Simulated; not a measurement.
Molecular dynamics of Cs$_{6}$Tl$_{2}$F$_{11}$, charge +1

Input:

```yaml
accuracy: low
crystal:
  lattice:
    - [6.9258, 0.0, 0.0]
    - [0.0, 6.9258, 0.0]
    - [0.0, 0.0, 9.8328]
  atoms:
    - { symbol: Cs, position: [-0.00159057, 0.01496961, 0.51757371] }
    - { symbol: Cs, position: [0.04612717, 0.37521031, 0.26507418] }
    - { symbol: Cs, position: [0.48841388, 0.10015223, 0.1928027] }
    - { symbol: Tl, position: [-0.11114923, -0.02836424, 0.00420881] }
    - { symbol: F, position: [0.18336887, -0.11315221, -0.05054884] }
    - { symbol: F, position: [0.22232776, 0.25615754, 0.05726514] }
    - { symbol: F, position: [0.70644311, 0.19642866, -0.03255359] }
    - { symbol: F, position: [-0.1117573, 0.60951849, -0.01870904] }
    - { symbol: F, position: [-0.17736313, -0.00964893, 0.23931032] }
    - { symbol: F, position: [-0.20967223, -0.12743992, 0.80116198] }
    - { symbol: Cs, position: [0.47639458, 0.59707458, 0.02620196] }
    - { symbol: Cs, position: [0.46329056, 0.04138853, 0.7299784] }
    - { symbol: Cs, position: [0.12650436, 0.51019801, 0.76184373] }
    - { symbol: Tl, position: [0.53276086, 0.46619368, 0.5038331] }
    - { symbol: F, position: [0.26927765, 0.65631899, 0.50182446] }
    - { symbol: F, position: [0.48748737, 0.51351544, 0.28196316] }
    - { symbol: F, position: [0.60778818, 0.16500253, 0.49094444] }
    - { symbol: F, position: [0.60229188, 0.3713869, 0.71379991] }
    - { symbol: F, position: [0.77954525, 0.67838473, 0.4746779] }
total_charge: 1
basis:
  ecutwfc: 420.0
kpoints:
  mp_grid: { grid: [2, 2, 1] }
hamiltonian:
  xc: pbesol
scf:
  occupations: { method: fermi_dirac, width: 0.05 }
  lower_state_search: "off"
md:
  timestep: 2
  n_steps: 400
  ensemble: nvt_nose_hoover
  temperature: 1170.0
  initial_velocities: maxwell_boltzmann
  seed: 399547
  nose_hoover: { tau: 200.0, chain_length: 5 }
```

Command:

```bash
$ dft run input.yaml --threads 2 --pin off --max-ram 5120MiB --backend cpu --events-out ev --progress --plain --runs-dir out
```

It goes on from the last frame of an earlier run, with new velocities.

Output, in part (step lines):

```
md step     0: t =     0.00 fs  T =  1170.0 K  F+E_penalty+E_count = -64925.20943655 eV  E_kin = 2.722216 eV  conserved = -64922.48722098 eV  (12 SCF iters)
md step     1: t =     2.00 fs  T =  1140.2 K  F+E_penalty+E_count = -64925.13966341 eV  E_kin = 2.652831 eV  conserved = -64922.48683419 eV  (11 SCF iters)
md step     2: t =     4.00 fs  T =  1115.9 K  F+E_penalty+E_count = -64925.08285939 eV  E_kin = 2.596328 eV  conserved = -64922.48654812 eV  (11 SCF iters)
md step     3: t =     6.00 fs  T =  1099.0 K  F+E_penalty+E_count = -64925.04320223 eV  E_kin = 2.556907 eV  conserved = -64922.48634958 eV  (10 SCF iters)
md step     4: t =     8.00 fs  T =  1090.6 K  F+E_penalty+E_count = -64925.02361186 eV  E_kin = 2.537509 eV  conserved = -64922.48622493 eV  (10 SCF iters)
md step     5: t =    10.00 fs  T =  1091.7 K  F+E_penalty+E_count = -64925.02590459 eV  E_kin = 2.539964 eV  conserved = -64922.48616431 eV  (6 SCF iters)
md step     6: t =    12.00 fs  T =  1102.5 K  F+E_penalty+E_count = -64925.05090722 eV  E_kin = 2.565104 eV  conserved = -64922.48616353 eV  (5 SCF iters)
md step     7: t =    14.00 fs  T =  1123.0 K  F+E_penalty+E_count = -64925.09850225 eV  E_kin = 2.612803 eV  conserved = -64922.48622642 eV  (4 SCF iters)
[... lines left out ...]
md step   400: t =   800.00 fs  T =   988.1 K  F+E_penalty+E_count = -64927.95411896 eV  E_kin = 2.298992 eV  conserved = -64922.49018933 eV  (9 SCF iters)
```

The steps, from the saved trajectory:

```csv
time (fs),T (K),potential energy less start (eV),conserved less start (meV/atom)
0.0,1170,0.000,0.00
26.0,1394,-0.521,-0.03
52.0,1884,-1.689,-0.15
78.0,1893,-1.816,-0.06
104.0,2004,-2.290,-0.12
130.0,1898,-2.366,-0.19
156.0,1571,-1.948,-0.12
182.0,1450,-1.965,-0.03
208.0,1357,-2.035,-0.21
234.0,1435,-2.410,-0.18
260.0,1304,-2.254,-0.10
286.0,1250,-2.257,-0.25
312.0,1182,-2.175,-0.14
338.0,1326,-2.589,-0.19
364.0,1390,-2.813,-0.20
390.0,1123,-2.278,-0.05
416.0,1367,-2.932,-0.20
442.0,1149,-2.513,-0.16
468.0,1164,-2.630,-0.25
494.0,837,-1.927,-0.14
520.0,1252,-2.937,-0.19
546.0,926,-2.231,0.02
572.0,1127,-2.747,-0.19
598.0,935,-2.333,-0.12
624.0,1298,-3.208,-0.22
650.0,984,-2.507,-0.07
676.0,1164,-2.960,-0.16
702.0,1097,-2.836,-0.12
728.0,1235,-3.198,-0.22
754.0,1077,-2.870,-0.16
780.0,1183,-3.165,-0.25
```

All steps were run. The conserved energy stayed within 0.33 meV per atom of its start (net change -0.16 meV per atom), so the integration is sound. A run of 0.8 ps of so small a system gives no equilibrium averages. Limits of this set-up: coarse k mesh, low accuracy level, charged cell in a uniform background, uncorrected.

Mean squared displacements from the first frame to the last, about the centre of mass: Cs 1.10 Å², Tl 0.30 Å², F 3.08 Å².

Last frame:

```xyz
19
Lattice="6.9258 0.0000 0.0000 0.0000 6.9258 0.0000 0.0000 0.0000 9.8328" Properties=species:S:1:pos:R:3
Cs 0.447 -0.106 4.691
Cs -0.476 3.609 2.622
Cs 3.598 -0.014 2.170
Tl -0.127 -0.102 0.134
F 0.843 -1.843 0.336
F 1.725 0.873 -0.084
F 5.149 1.277 -0.337
F -2.062 5.437 -0.275
F -0.110 0.361 2.188
F 0.678 -0.600 7.787
Cs 3.355 3.192 -0.495
Cs 3.409 0.243 7.547
Cs -0.590 3.545 7.814
Tl 3.743 3.634 4.969
F 3.295 1.639 4.515
F 2.891 3.861 2.907
F 5.595 2.854 5.266
F 2.478 3.634 6.808
F 4.616 5.446 4.919
```

Time of the run: 22 min on 2 threads of Arm Neoverse V2 (shared host), peak memory 1.1 GiB.
